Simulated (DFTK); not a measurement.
**RbAu under changes of volume**

One of the cells (34.410 Å³/atom); the others are scaled copies at fixed shape and fractional positions:

```
Au Rb
1.0
     4.09800    0.00000    0.00000
     0.00000    4.09800    0.00000
     0.00000    0.00000    4.09800
Au Rb
1 1
Direct
  0.00000 0.00000 0.00000
  0.50000 0.50000 0.50000
```

```yaml
Program: DFTK 0.8.2
Functional: PBEsol
Potentials_or_basis: dojo.nc.sr.pbesol.v0_4_1.standard.upf (PBEsol)
Cutoff: 1034 eV
k_mesh: 7 × 7 × 7
Occupations: fermi-dirac, width 0.05 eV
Spin: no spin polarisation
```

```csv
volume (Å³/atom),energy over the lowest point (meV/atom),pressure (GPa),gap on the mesh (eV)
32.345,0.00,0.1,1.01
33.034,0.35,-0.3,1.02
33.722,2.06,-0.5,1.04
34.410,4.95,-0.8,1.05
35.098,8.88,-1.0,1.07
35.786,13.72,-1.2,1.08
36.475,?,?,?
```

Problem. What does the run at 36.475 Å³/atom give?

Solution. Energy over the lowest point 19.37 meV/atom; pressure -1.4 GPa; gap on the mesh 1.10 eV.

Worked out: A Birch-Murnaghan fit of order 3 (a polynomial in V^(-2/3)) to the other rows has its minimum at 32.52 Å³/atom with B0 = V·E''(V) = 16.4 GPa and B' = 5.2. It gives 19.36 meV/atom at 36.475 Å³/atom, against the run's 19.37, and -dE/dV = -1.4 GPa, against -1.4. 

Energies are extrapolated to zero smearing.

Caveats: spin-orbit coupling is left out, which moves the levels of the heavy elements; an odd mesh through Γ misses points on the zone boundary, where band edges often lie.

Time and hardware: 7 timed runs behind this (PBEsol single point; inputs of 2 atoms) took 83 s to 2.8 min of wall time each (median 1.7 min), on one thread of AMD EPYC (Zen 3). Launch command: `julia --threads=1 run.jl`. The hosts were shared with other jobs.
